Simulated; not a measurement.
# NiO₂: a line through an energy map, part 2 of 2

Aim: follow the energy of NiO2 (P-3m1, No. 164; 3 atoms in the cell) along one coordinate, engineering shear strain yz, with the other held at engineering shear strain xz = 0 %.

DFT LDA, scalar-relativistic, plane waves, PAW.

### Step 6. Point (0 %, 11 %)

input.yaml reads:

```yaml
crystal:
  lattice:
    - [2.7627792314, 0.0, 0.0]
    - [-1.3813896157, 2.3926369995, 0.131595035]
    - [0.0, 0.2313375019, 4.2061363981]
  atoms:
    - { symbol: Ni, position: [0.0, 0.0, 0.5] }
    - { symbol: O, position: [0.6666666667, 0.3333333333, 0.7186230907] }
    - { symbol: O, position: [0.3333333333, 0.6666666667, 0.2813769093] }
basis:
  ecutwfc: 520.0
kpoints:
  mp_grid: { grid: [12, 12, 6] }
hamiltonian:
  xc: lda
  pseudopotentials: { kind: paw }
scf:
  occupations: { method: gaussian, width: 0.05 }
output:
  forces: true
  stress: true
  eigenvalues: true
relax:
  adjacent_minimum: "off"
  f_tol: 0.01
  max_steps: 30
```

Launch:

```bash
> dft run input.yaml --threads 1 --pin off --max-ram 2048MiB --backend cpu --events-out ev --progress --plain --runs-dir out
```

Output (excerpt; [...] marks lines left out):

```text
Warning: output.stress: scf.convergence.dr2_threshold = 1e-7 eV (the SCF's general default) is looser than the 3e-10 eV advised for a printed stress (1e-10 eV for each atom of the cell: 3). What an SCF threshold leaves in a stress goes as its square root, and in the free energy as the [...]
Warning: RAYON_NUM_THREADS=1 ignored (pool sized by the plan → 1); use --threads N
[...]
Pseudopotentials: kind: paw
Pseudopotential: Ni, paw, valence charge 18, recommended cutoff 420 eV (normal), Ni.paw
Pseudopotential: O, paw, valence charge 6, recommended cutoff 420 eV (normal), O.paw
Functional definition: SPW92
[...]
Crystal: 3 atoms, lattice volume = 27.720 Å³
Basis set: ecut = 520 eV, 743 PW (Γ)
Bands: 19, of which v1, the nominal top of the filled ones, is band 15 counted from 1 (14 counted from 0)
Symmetry: 4 space group operations
Space group: C2/m (ITA 12), of the structure as read, at distance tolerance 3.0e-5 Å
k-points: 242 of 864
[...]
Free energy (F): -6881.043825 eV
[...]
E sigma→0 (E₀):  -6881.043825 eV
Fermi energy:    9.532466 eV
[...]
--- Forces (eV/Å), atoms counted from 1 ---
  atom   1  Ni     0.00000000     0.00000000     0.00000000
  atom   2  O      0.00000000    -0.00028765     0.00010616
  atom   3  O      0.00000000     0.00028765    -0.00010616
[...]
--- Stress (GPa, compression-positive) ---
       -0.377654       0.000000       0.000000
        0.000000       1.029718      -1.832106
        0.000000      -1.832104       1.482362
  P = ⅓ Tr σ = 0.7115 GPa (7.115 kbar)
--- Band table (eV; the first three rows and the last of 242) ---
  k-point 0: bands = ["-94.5423", "-55.4236", "-55.4166", "-55.1123", "-11.0238", "-7.9321", "2.4968", "2.9384", "2.9741", "6.7133", "6.7320", "7.7191", "7.7713", "8.5286", "8.5715", "11.2716", "11.2947", "17.1214", "20.1150"]
[...]
--- Relaxed structure (6 steps of the walk, 6 accepted, 0 SCFs on fresh bases) ---
  F+E_penalty+E_count = -6881.04382541 eV   max|allowed force component| = 2.877e-4 eV/Å
  atoms:
    - { symbol: Ni, position: [0.0, 0.0, 0.5] }
    - { symbol: O, position: [0.6465490201031692, 0.29309804020633806, 0.7188354578354279] }
    - { symbol: O, position: [0.35345097989683083, 0.7069019597936618, 0.28116454216457204] }
```

Wall time 85 s (1 thread of Arm Neoverse N1, shared host); peak memory 0.42 GiB.

Relaxation path:

```csv
step,energy from step 1 (eV/cell),largest force component (eV/Å)
1,0.0000,1.6795
2,-0.0796,1.1464
3,-0.1550,0.0840
4,-0.1555,0.0428
5,-0.1556,0.0003
6,-0.1556,0.0003
```

Step 1 is the start.

Energy on the map's scale: 5.4 meV/atom.

### Step 7. Changed: dr2_threshold 1.0e-06

input.yaml reads:

```yaml
crystal:
  lattice:
    - [2.7627792314, 0.0, 0.0]
    - [-1.3813896157, 2.3926369995, 0.131595035]
    - [0.0, 0.2313375019, 4.2061363981]
  atoms:
    - { symbol: Ni, position: [0.0, 0.0, 0.5] }
    - { symbol: O, position: [0.6465490201, 0.2930980402, 0.7188354578] }
    - { symbol: O, position: [0.3534509799, 0.7069019598, 0.2811645422] }
basis:
  ecutwfc: 520.0
kpoints:
  mp_grid: { grid: [12, 12, 6] }
hamiltonian:
  xc: lda
  pseudopotentials: { kind: paw }
scf:
  occupations: { method: gaussian, width: 0.05 }
  convergence: { dr2_threshold: 1.0e-06 }
output:
  forces: true
  eigenvalues: true
  stress: true
```

Launch:

```bash
> dft run input.yaml --threads 1 --pin off --max-ram 2048MiB --backend cpu --events-out ev --progress --plain --runs-dir out
```

Output (excerpt; [...] marks lines left out):

```text
Warning: scf.convergence.dr2_threshold = 1e-6 eV is looser than this run's default, which is 1e-7 eV or tighter. The error in the forces grows as the threshold's square root, so leave the key out unless less accurate forces are enough
Warning: output.stress: scf.convergence.dr2_threshold = 1e-6 eV is looser than the 3e-10 eV advised for a printed stress (1e-10 eV for each atom of the cell: 3). What an SCF threshold leaves in a stress goes as its square root, and in the free energy as the threshold itself, and one [...]
Warning: RAYON_NUM_THREADS=1 ignored (pool sized by the plan → 1); use --threads N
[...]
[... 4 set-up lines as earlier in the session ...]
[...]
Crystal: 3 atoms, lattice volume = 27.720 Å³
Basis set: ecut = 520 eV, 743 PW (Γ)
Bands: 19, of which v1, the nominal top of the filled ones, is band 15 counted from 1 (14 counted from 0)
[... 2 set-up lines as earlier in the session ...]
k-points: 242 of 864
[...]
SCF iter   1: F=—  HF=-6881.069065 eV  |F-HF|=—  |Δ(HF+E_count)|=         —  Δρ=2.01e-2  dr2=6.78e-2  ethr=1.77e-3  ⟨swp⟩=6.0  Hψ=20535  notcnv=0
[...]
SCF iter   6: F=-6881.043825 eV  HF=-6881.043825 eV  |F-HF|=3.77e-7  |Δ(HF+E_count)|=   7.31e-7  Δρ=4.95e-5  dr2=4.67e-7  ethr=3.33e-9  ⟨swp⟩=6.0  Hψ=22799  notcnv=0
[...]
SCF converged after 6 iterations
Free energy (F): -6881.043825 eV
[...]
E sigma→0 (E₀):  -6881.043825 eV
Fermi energy:    9.532641 eV
[...]
--- Forces (eV/Å), atoms counted from 1 ---
  atom   1  Ni     0.00000000     0.00000000     0.00000000
  atom   2  O      0.00000000    -0.00025889    -0.00023611
  atom   3  O      0.00000000     0.00025889     0.00023611
[...]
--- Stress (GPa, compression-positive) ---
       -0.384226       0.000000       0.000000
        0.000000       1.023327      -1.832294
        0.000000      -1.832432       1.476516
  P = ⅓ Tr σ = 0.7052 GPa (7.052 kbar)
--- Band table (eV; the first three rows and the last of 242) ---
  k-point 0: bands = ["-94.5418", "-55.4232", "-55.4162", "-55.1119", "-11.0238", "-7.9322", "2.4968", "2.9386", "2.9742", "6.7136", "6.7324", "7.7190", "7.7713", "8.5285", "8.5718", "11.2717", "11.2949", "17.1214", "20.1150"]
[...]
```

Wall time 16 s (1 thread of Arm Neoverse N1, shared host); peak memory 0.4 GiB.

```tsv
run	ending	energy change	pressure (GPa)	gap (eV)	force (eV/Å)	cycles	time
step 6	converged	0	0.7	0.71	0.00	-	85 s
variant	converged	0.0 meV/atom	0.7	0.71	0.00	6	16 s
```

The changed convergence setting doesn't alter the result here (within 0.5 meV/atom).

### Step 8. Grid point (0 %, 22 %)

input.yaml, as its differences from that of step 6:

```diff
@@ -3,4 +3,4 @@
     - [2.7627792314, 0.0, 0.0]
-    - [-1.3813896157, 2.3926369995, 0.131595035]
-    - [0.0, 0.2313375019, 4.2061363981]
+    - [-1.3813896157, 2.3926369995, 0.2631900699]
+    - [0.0, 0.4626750038, 4.2061363981]
   atoms:
```

Launch:

```bash
> dft run input.yaml --threads 1 --pin off --max-ram 2048MiB --backend cpu --events-out ev --progress --plain --runs-dir out
```

Output (excerpt; [...] marks lines left out):

```text
Warning: output.stress: scf.convergence.dr2_threshold = 1e-7 eV (the SCF's general default) is looser than the 3e-10 eV advised for a printed stress (1e-10 eV for each atom of the cell: 3). What an SCF threshold leaves in a stress goes as its square root, and in the free energy as the [...]
Warning: RAYON_NUM_THREADS=1 ignored (pool sized by the plan → 1); use --threads N
[...]
[... 4 set-up lines as earlier in the session ...]
[...]
Crystal: 3 atoms, lattice volume = 27.468 Å³
Basis set: ecut = 520 eV, 739 PW (Γ)
Bands: 19, of which v1, the nominal top of the filled ones, is band 15 counted from 1 (14 counted from 0)
[... 2 set-up lines as earlier in the session ...]
k-points: 242 of 864
[...]
E sigma→0 (E₀):  -6880.982043 eV
Fermi energy:    9.788657 eV
[...]
--- Forces (eV/Å), atoms counted from 1 ---
  atom   1  Ni     0.00000000     0.00000000     0.00000000
  atom   2  O      0.00000000    -0.00128665    -0.00218229
  atom   3  O     -0.00000000     0.00128665     0.00218229
[...]
--- Stress (GPa, compression-positive) ---
        0.677167      -0.000000       0.000000
       -0.000000       2.264317      -4.145849
        0.000000      -4.145852       6.645600
  P = ⅓ Tr σ = 3.1957 GPa (31.957 kbar)
--- Band table (eV; the first three rows and the last of 242) ---
  k-point 0: bands = ["-94.3117", "-55.2104", "-55.1903", "-54.8658", "-10.9000", "-7.6623", "2.5715", "3.0983", "3.1532", "6.9176", "6.9675", "7.8265", "7.8378", "8.7640", "8.9138", "11.5637", "11.5801", "17.2456", "20.5784"]
[...]
--- Relaxed structure (6 steps of the walk, 6 accepted, 0 SCFs on fresh bases) ---
  F+E_penalty+E_count = -6880.98204297 eV   max|allowed force component| = 2.182e-3 eV/Å
  atoms:
    - { symbol: Ni, position: [6.938893903907228e-18, 1.3877787807814457e-17, 0.5] }
    - { symbol: O, position: [0.6268657126986242, 0.25373142539724863, 0.7192325194930274] }
    - { symbol: O, position: [0.3731342873013756, 0.7462685746027513, 0.2807674805069727] }
```

It took 1.7 min on 1 thread of Arm Neoverse N1, shared host; peak memory 0.42 GiB.

Step by step:

```
step  E - E(step 1) (eV/cell)  largest force component (eV/Å)
   1                   0.0000                          3.8059
   2                  -0.3272                          2.5461
   3                  -0.6538                          0.3187
   4                  -0.6609                          0.0489
   5                  -0.6610                          0.0024
   6                  -0.6610                          0.0022
```

Step 1 is the start.

Energy on the map's scale: 26.0 meV/atom.

### Step 9. What came out

What follows sums up all 2 parts.

| engineering shear strain yz (%) | step | energy (meV/atom) | slope (meV/atom per %) | pressure (GPa) | band gap on the k-mesh (eV) |
| --- | --- | --- | --- | --- | --- |
| −22 | 3 | 7.0 | −0.31 | 0.66 | 0.703 |
| −11 | 4 | 2.8 | −0.41 | 0.36 | 0.703 |
| 0 | 5 | 0.0 | 0.00 | 0.02 | 0.773 |
| 11 | 6 | 5.4 | 1.10 | 0.71 | 0.711 |
| 22 | 8 | 26.0 | 2.68 | 3.20 | 0.581 |

Energies count from the relaxed crystal. Slopes come from the forces (and the stress, where the cell changes), not from differences of energies.

```tsv
run	outcome
step 7, run with dr2_threshold 1.0e-06 (against step 6)	0.0 meV/atom
```

Along the line the energy is lowest at 0 %, 0.0 meV/atom from the zero. A fit to energies and slopes at the lowest point and its two neighbours puts the minimum at 0.0 %, with a curvature of about 0.068 meV/atom per %². Divided by the reference volume, that is a stiffness of about 12 GPa for this pattern of strain. The well is lopsided: two grid steps out, the energy rises by 7.0 meV/atom towards smaller values and 26.0 meV/atom towards larger ones. The highest point computed, at 22 %, lies 26.0 meV/atom above the lowest. This is one cut through a surface in two coordinates; it holds the lowest point sampled, which need not be a minimum.

The gaps are Kohn-Sham values of a semilocal functional, not quasiparticle or optical gaps. Such gaps usually fall short of the measured ones.
